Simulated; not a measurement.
**Cu: scans of the energy surface**

This session takes Cu and sets out to get the zone-centre phonons and trace the energy along mode 4.

Computed with an electronic-structure code (DFT r2SCAN, scalar-relativistic, plane waves, PAW, unless a step's input says otherwise).

## (1) Starting point

It takes space group I4/mmm (No. 139, tetragonal). The conventional cell has a = 2.886 Å, b = 2.886 Å, c = 2.752 Å, α = 90.00°, β = 90.00°, γ = 90.00°. Cu (site symmetry 4/mmm) has 10 Cu at 2.46 to 2.75 Å in its first shell of neighbours.

Structure file:

```xyz
2
Lattice="1.4428 -1.4428 -1.3761 1.4428 1.4428 -1.3761 2.8856 0.0000 2.7522" Properties=species:S:1:pos:R:3 pbc="T T T"
Cu    0.0000    0.0000    0.0000
Cu    2.8856    0.0000    0.0000
```

It goes back to an entry of the Materials Project, which need not be the stable form.

No relaxation comes first: the listed cell is the starting point.

## (2) Zero of the scan

File input.yaml:

```yaml
crystal:
  lattice:
    - [1.44279332, -1.44279332, -1.37608145]
    - [1.44279332, 1.44279332, -1.37608145]
    - [2.88558664, 0.0, 2.7521629]
  atoms:
    - { symbol: Cu, position: [0.0, 0.0, 0.0] }
    - { symbol: Cu, position: [0.5, 0.5, 0.5] }
basis:
  ecutwfc: 500
kpoints:
  mp_grid: { grid: [20, 20, 12] }
hamiltonian:
  xc: r2scan
scf:
  occupations: { method: gaussian, width: 0.15 }
output:
  forces: true
  stress: true
  eigenvalues: true
```

The run is started by

```console
$ dft run input.yaml --threads 2 --pin off --max-ram 5120MiB --backend cpu --events-out ev --progress --plain --runs-dir out
```

The log of the run (excerpt; [...] marks lines left out):

```text
Warning: RAYON_NUM_THREADS=2 ignored (pool sized by the plan → 2); use --threads N
[...]
Pseudopotentials: kind: paw
Pseudopotential: Cu, paw, valence charge 19, recommended cutoff 500 eV (meta_gga), Cu.paw
Functional definition: r2SCAN
[...]
Crystal: 2 atoms, lattice volume = 22.916 Å³
Basis set: ecut = 500 eV, 599 PW (Γ), exchange–correlation on 72×72×120 points (64 copies of the dense FFT grid, shifted against one another)
Bands: 23, of which v1, the nominal top of the filled ones, is band 19 counted from 1 (18 counted from 0)
Symmetry: 8 space group operations
Space group: I4/mmm (ITA 139), of the structure as read, at distance tolerance 2.8e-5 Å
k-points: 1272 of 4800
[...]
SCF iter   1: F=—  HF=-13262.442879 eV  |F-HF|=—  |Δ(HF+E_count)|=         —  Δρ=3.95e-2  dr2=1.95e-1  dr2_τ=1.46e-3  ethr=1.77e-3  ⟨swp⟩=4.9  Hψ=105892  notcnv=0
[...]
SCF iter   7: F=-13262.406808 eV  HF=-13262.406808 eV  |F-HF|=5.13e-10  |Δ(HF+E_count)|=   1.28e-7  Δρ=2.73e-6  dr2=1.18e-9  dr2_τ=1.62e-11  ethr=2.63e-10  ⟨swp⟩=5.0  Hψ=116938  notcnv=0
[...]
SCF converged after 7 iterations
Free energy (F): -13262.406808 eV
[...]
E sigma→0 (E₀):  -13262.402956 eV
Entropy (-TS):   -0.007704 eV (-3.852 meV/atom)
Fermi energy:    17.216012 eV
[...]
--- Forces (eV/Å), atoms counted from 1 ---
  atom   1  Cu     0.00000000     0.00000000     0.00000000
  atom   2  Cu     0.00000000    -0.00000000     0.00000000
[...]
--- Stress (GPa, compression-positive) ---
        0.242818       0.000000       0.103495
        0.000000       0.356929       0.000000
        0.103495       0.000000       0.246350
  P = ⅓ Tr σ = 0.2820 GPa (2.820 kbar)
--- Band table (eV; the first three rows and the last of 1272) ---
  k-point 0: bands = ["-99.3020", "-99.2840", "-55.1804", "-55.0990", "-55.0566", "-55.0565", "-55.0520", "-55.0520", "7.2502", "11.8518", "13.0776", "13.8044", "14.0003", "14.0006", "14.8772", "14.9668", "15.0821", "15.1968", "15.7998", "16.6224", "22.1545", "35.2642", "35.4787"]
[...]
```

It took 98 s on 2 threads of Intel Xeon at 2.50GHz (Skylake/Cascade Lake), shared host; peak memory 0.93 GiB.

The cell is repeated 2 times, 2 atoms in all. Reference values: F = -13262.4068 eV; pressure 0.28 GPa; largest force 0.000 eV/Å; gap on the mesh none (metal).

## (3) Harmonic modes of this cell

input.yaml, as its differences from that of step 2:

```diff
@@ -17,4 +17,8 @@
 output:
-  forces: true
-  stress: true
   eigenvalues: true
+phonons:
+  method: fd
+  supercell: [1, 1, 1]
+  amplitude: 0.02
+  eigenvectors: true
+  dielectric: false
```

The run is started by

```console
$ dft run input.yaml --threads 2 --pin off --max-ram 5120MiB --backend cpu --events-out ev --progress --plain --runs-dir out
```

The log of the run (excerpt; [...] marks lines left out):

```text
Warning: RAYON_NUM_THREADS=2 ignored (pool sized by the plan → 2); use --threads N
[...]
Pseudopotentials: kind: paw
Pseudopotential: Cu, paw, valence charge 19, recommended cutoff 500 eV (meta_gga), Cu.paw
Functional definition: r2SCAN
[...]
Crystal: 2 atoms, lattice volume = 22.916 Å³
Basis set: ecut = 500 eV, 599 PW (Γ), exchange–correlation on 90×90×150 points (125 copies of the dense FFT grid, shifted against one another)
Bands: 23, of which v1, the nominal top of the filled ones, is band 19 counted from 1 (18 counted from 0)
Symmetry: 8 space group operations
k-points: 1272 of 4800
[...]
SCF iter   1: F=—  HF=-13262.442881 eV  |F-HF|=—  |Δ(HF+E_count)|=         —  Δρ=3.95e-2  dr2=1.95e-1  dr2_τ=1.46e-3  ethr=1.77e-3  ⟨swp⟩=4.9  Hψ=105892  notcnv=0
[...]
E sigma→0 (E₀):  -13262.402958 eV
Entropy (-TS):   -0.007704 eV (-3.852 meV/atom)
Fermi energy:    17.216038 eV
[...]
--- Forces (eV/Å), atoms counted from 1 ---
  atom   1  Cu     0.00000000     0.00000000     0.00000000
  atom   2  Cu     0.00000000     0.00000000     0.00000000
[...]
--- Band table (eV; the first three rows and the last of 1272) ---
[... band rows left out ...]
[...]
--- Phonons: 2 displaced members + reference (amplitude 0.02 Å, Σ member SCF iterations 17) ---
  symmetry images taken by strict's conditions (phonons.symmetry_images: auto; settled by no image being taken that strict refuses)
  ASR residual: 1.277e-5 → 0.000e0 eV/Å²; symmetrization residual: 1.430e-3 eV/Å²
  largest component of a force at the reference: 1.9e-29 eV/Å
  ASR residual per site (eV/Å²): 1.28e-5 1.28e-5
  Γ frequencies (cm⁻¹): 0.00 0.00 0.00 44.66 176.18 259.56
  density of states and harmonic sums: on the 26×26×16 q-mesh, interpolated from the force constants of a 1×1×1 supercell (no non-analytic term)
  largest difference from the sums on the solved wave vectors: F 6.72e-1 eV, S 9.30e-4 and C_V 2.58e-4 eV/K
[...]
```

Run time: 8.1 min. Hardware: 2 threads of Intel Xeon at 2.50GHz (Skylake/Cascade Lake), shared host; peak memory 2 GiB.

The modes, lowest first (cm⁻¹, without the LO–TO term): 1: 0, 2: 0, 3: 0, 4: 45, 5: 176, 6: 260. The cell doubles the primitive one, so its zone centre also holds the primitive cell's point q = (0, 1/2, 0). Three modes near zero are the rigid translations.

## (4) The scan: a frozen normal mode

Mode 4 of the phonon run on this cell, counted from the lowest, is frozen in: each atom moves by x times its row below, so x is the largest displacement.

```
atom      ux     uy      uz
 Cu1   0.725  0.000  -0.689
 Cu2  -0.725  0.000   0.689
```

## (5) At x = -0.300 Å

File input.yaml:

```yaml
crystal:
  lattice:
    - [1.44279332, -1.44279332, -1.37608145]
    - [1.44279332, 1.44279332, -1.37608145]
    - [2.88558664, 0.0, 2.7521629]
  atoms:
    - { symbol: Cu, position: [-0.0752252587, -0.0752252587, -0.0001618289] }
    - { symbol: Cu, position: [0.5752252587, 0.5752252587, 0.5001618289] }
basis:
  ecutwfc: 500
kpoints:
  mp_grid: { grid: [20, 20, 12] }
hamiltonian:
  xc: r2scan
scf:
  occupations: { method: gaussian, width: 0.15 }
output:
  forces: true
  stress: true
  eigenvalues: true
```

The run is started by

```console
$ dft run input.yaml --threads 2 --pin off --max-ram 5120MiB --backend cpu --events-out ev --progress --plain --runs-dir out
```

The log of the run (excerpt; [...] marks lines left out):

```text
Warning: RAYON_NUM_THREADS=2 ignored (pool sized by the plan → 2); use --threads N
[...]
Pseudopotentials: kind: paw
Pseudopotential: Cu, paw, valence charge 19, recommended cutoff 500 eV (meta_gga), Cu.paw
Functional definition: r2SCAN
[...]
Crystal: 2 atoms, lattice volume = 22.916 Å³
Basis set: ecut = 500 eV, 599 PW (Γ), exchange–correlation on 72×72×120 points (64 copies of the dense FFT grid, shifted against one another)
Bands: 23, of which v1, the nominal top of the filled ones, is band 19 counted from 1 (18 counted from 0)
Symmetry: 4 space group operations
Space group: C2/m (ITA 12), of the structure as read, at distance tolerance 2.8e-5 Å
k-points: 1272 of 4800
[...]
SCF iter   1: F=—  HF=-13262.352823 eV  |F-HF|=—  |Δ(HF+E_count)|=         —  Δρ=3.95e-2  dr2=1.95e-1  dr2_τ=1.49e-3  ethr=1.77e-3  ⟨swp⟩=4.8  Hψ=105979  notcnv=0
[...]
SCF iter   7: F=-13262.318165 eV  HF=-13262.318165 eV  |F-HF|=2.27e-8  |Δ(HF+E_count)|=   1.85e-7  Δρ=7.57e-6  dr2=3.31e-8  dr2_τ=7.01e-10  ethr=2.50e-10  ⟨swp⟩=5.3  Hψ=123373  notcnv=0
[...]
SCF converged after 7 iterations
Free energy (F): -13262.318165 eV
[...]
E sigma→0 (E₀):  -13262.315072 eV
Entropy (-TS):   -0.006186 eV (-3.093 meV/atom)
Fermi energy:    17.226008 eV
[...]
--- Forces (eV/Å), atoms counted from 1 ---
  atom   1  Cu     0.23116379     0.00000000    -0.42362123
  atom   2  Cu    -0.23116379     0.00000000     0.42362123
[...]
--- Stress (GPa, compression-positive) ---
        4.128030       0.000000      -0.492801
        0.000000      -4.225600       0.000000
       -0.492801       0.000000       8.926203
  P = ⅓ Tr σ = 2.9429 GPa (29.429 kbar)
--- Band table (eV; the first three rows and the last of 1272) ---
  k-point 0: bands = ["-99.3055", "-99.2850", "-55.2023", "-55.0845", "-55.0678", "-55.0613", "-55.0564", "-55.0433", "7.2609", "11.8684", "13.2212", "13.6903", "14.1280", "14.3271", "14.5446", "14.8472", "14.9329", "15.3642", "15.4377", "16.6352", "22.1770", "36.1452", "36.2569"]
[...]
```

Run time: 85 s. Hardware: 2 threads of Intel Xeon at 2.50GHz (Skylake/Cascade Lake), shared host; peak memory 0.92 GiB.

## (6) x = 0.225 Å

input.yaml, as its differences from that of step 5:

```diff
@@ -6,4 +6,4 @@
   atoms:
-    - { symbol: Cu, position: [-0.0752252587, -0.0752252587, -0.0001618289] }
-    - { symbol: Cu, position: [0.5752252587, 0.5752252587, 0.5001618289] }
+    - { symbol: Cu, position: [0.0564189441, 0.0564189441, 0.0001213717] }
+    - { symbol: Cu, position: [0.4435810559, 0.4435810559, 0.4998786283] }
 basis:
```

The run is started by

```console
$ dft run input.yaml --threads 2 --pin off --max-ram 5120MiB --backend cpu --events-out ev --progress --plain --runs-dir out
```

The log of the run (excerpt; [...] marks lines left out):

```text
[...]
SCF converged after 7 iterations
Free energy (F): -13262.369096 eV
[...]
E sigma→0 (E₀):  -13262.365744 eV
Entropy (-TS):   -0.006704 eV (-3.352 meV/atom)
Fermi energy:    17.219948 eV
[...]
--- Forces (eV/Å), atoms counted from 1 ---
  atom   1  Cu    -0.12520576     0.00000000     0.21060928
  atom   2  Cu     0.12520576     0.00000000    -0.21060928
[...]
--- Stress (GPa, compression-positive) ---
        2.035526       0.000000      -0.707119
        0.000000      -2.313145       0.000000
       -0.707118       0.000000       5.131785
  P = ⅓ Tr σ = 1.6181 GPa (16.181 kbar)
--- Band table (eV; the first three rows and the last of 1272) ---
  k-point 0: bands = ["-99.2993", "-99.2805", "-55.1842", "-55.0765", "-55.0709", "-55.0559", "-55.0506", "-55.0427", "7.2555", "11.8601", "13.1641", "13.7658", "14.1467", "14.1666", "14.6590", "14.8983", "14.9589", "15.3485", "15.5505", "16.6275", "22.1656", "35.7579", "35.9320"]
[...]
```

It took 73 s on 2 threads of Intel Xeon at 2.50GHz (Skylake/Cascade Lake), shared host; peak memory 0.91 GiB.

## (7) x = -0.150 Å

input.yaml, as its differences from that of step 6:

```diff
@@ -6,4 +6,4 @@
   atoms:
-    - { symbol: Cu, position: [0.0564189441, 0.0564189441, 0.0001213717] }
-    - { symbol: Cu, position: [0.4435810559, 0.4435810559, 0.4998786283] }
+    - { symbol: Cu, position: [-0.0376126294, -0.0376126294, -8.09145e-05] }
+    - { symbol: Cu, position: [0.5376126294, 0.5376126294, 0.5000809145] }
 basis:
```

The run is started by

```console
$ dft run input.yaml --threads 2 --pin off --max-ram 5120MiB --backend cpu --events-out ev --progress --plain --runs-dir out
```

The log of the run (excerpt; [...] marks lines left out):

```text
Warning: RAYON_NUM_THREADS=2 ignored (pool sized by the plan → 2); use --threads N
[...]
Pseudopotentials: kind: paw
Pseudopotential: Cu, paw, valence charge 19, recommended cutoff 500 eV (meta_gga), Cu.paw
Functional definition: r2SCAN
[...]
Crystal: 2 atoms, lattice volume = 22.916 Å³
Basis set: ecut = 500 eV, 599 PW (Γ), exchange–correlation on 72×72×120 points (64 copies of the dense FFT grid, shifted against one another)
Bands: 23, of which v1, the nominal top of the filled ones, is band 19 counted from 1 (18 counted from 0)
Symmetry: 4 space group operations
Space group: C2/m (ITA 12), of the structure as read, at distance tolerance 2.8e-5 Å
k-points: 1272 of 4800
[...]
SCF iter   1: F=—  HF=-13262.429826 eV  |F-HF|=—  |Δ(HF+E_count)|=         —  Δρ=3.99e-2  dr2=1.99e-1  dr2_τ=1.46e-3  ethr=1.77e-3  ⟨swp⟩=4.9  Hψ=106001  notcnv=0
[...]
SCF iter   7: F=-13262.393474 eV  HF=-13262.393474 eV  |F-HF|=1.40e-8  |Δ(HF+E_count)|=   1.24e-7  Δρ=1.54e-5  dr2=1.68e-8  dr2_τ=1.19e-9  ethr=2.63e-10  ⟨swp⟩=3.5  Hψ=124809  notcnv=0
[...]
SCF converged after 7 iterations
Free energy (F): -13262.393474 eV
[...]
E sigma→0 (E₀):  -13262.389660 eV
Entropy (-TS):   -0.007628 eV (-3.814 meV/atom)
Fermi energy:    17.216380 eV
[...]
--- Forces (eV/Å), atoms counted from 1 ---
  atom   1  Cu     0.06241960     0.00000000    -0.08743836
  atom   2  Cu    -0.06241960     0.00000000     0.08743836
[...]
--- Stress (GPa, compression-positive) ---
        0.911147       0.000000      -0.407069
        0.000000      -0.807294       0.000000
       -0.407069       0.000000       2.409779
  P = ⅓ Tr σ = 0.8379 GPa (8.379 kbar)
--- Band table (eV; the first three rows and the last of 1272) ---
  k-point 0: bands = ["-99.2985", "-99.2804", "-55.1782", "-55.0867", "-55.0619", "-55.0545", "-55.0492", "-55.0457", "7.2525", "11.8561", "13.1185", "13.8102", "14.0551", "14.0897", "14.7709", "14.9440", "15.0151", "15.2615", "15.6883", "16.6240", "22.1592", "35.4828", "35.6854"]
[...]
```

Run time: 69 s. Hardware: 2 threads of Intel Xeon at 2.50GHz (Skylake/Cascade Lake), shared host; peak memory 0.93 GiB.

(Continued in part 2 of 2.)
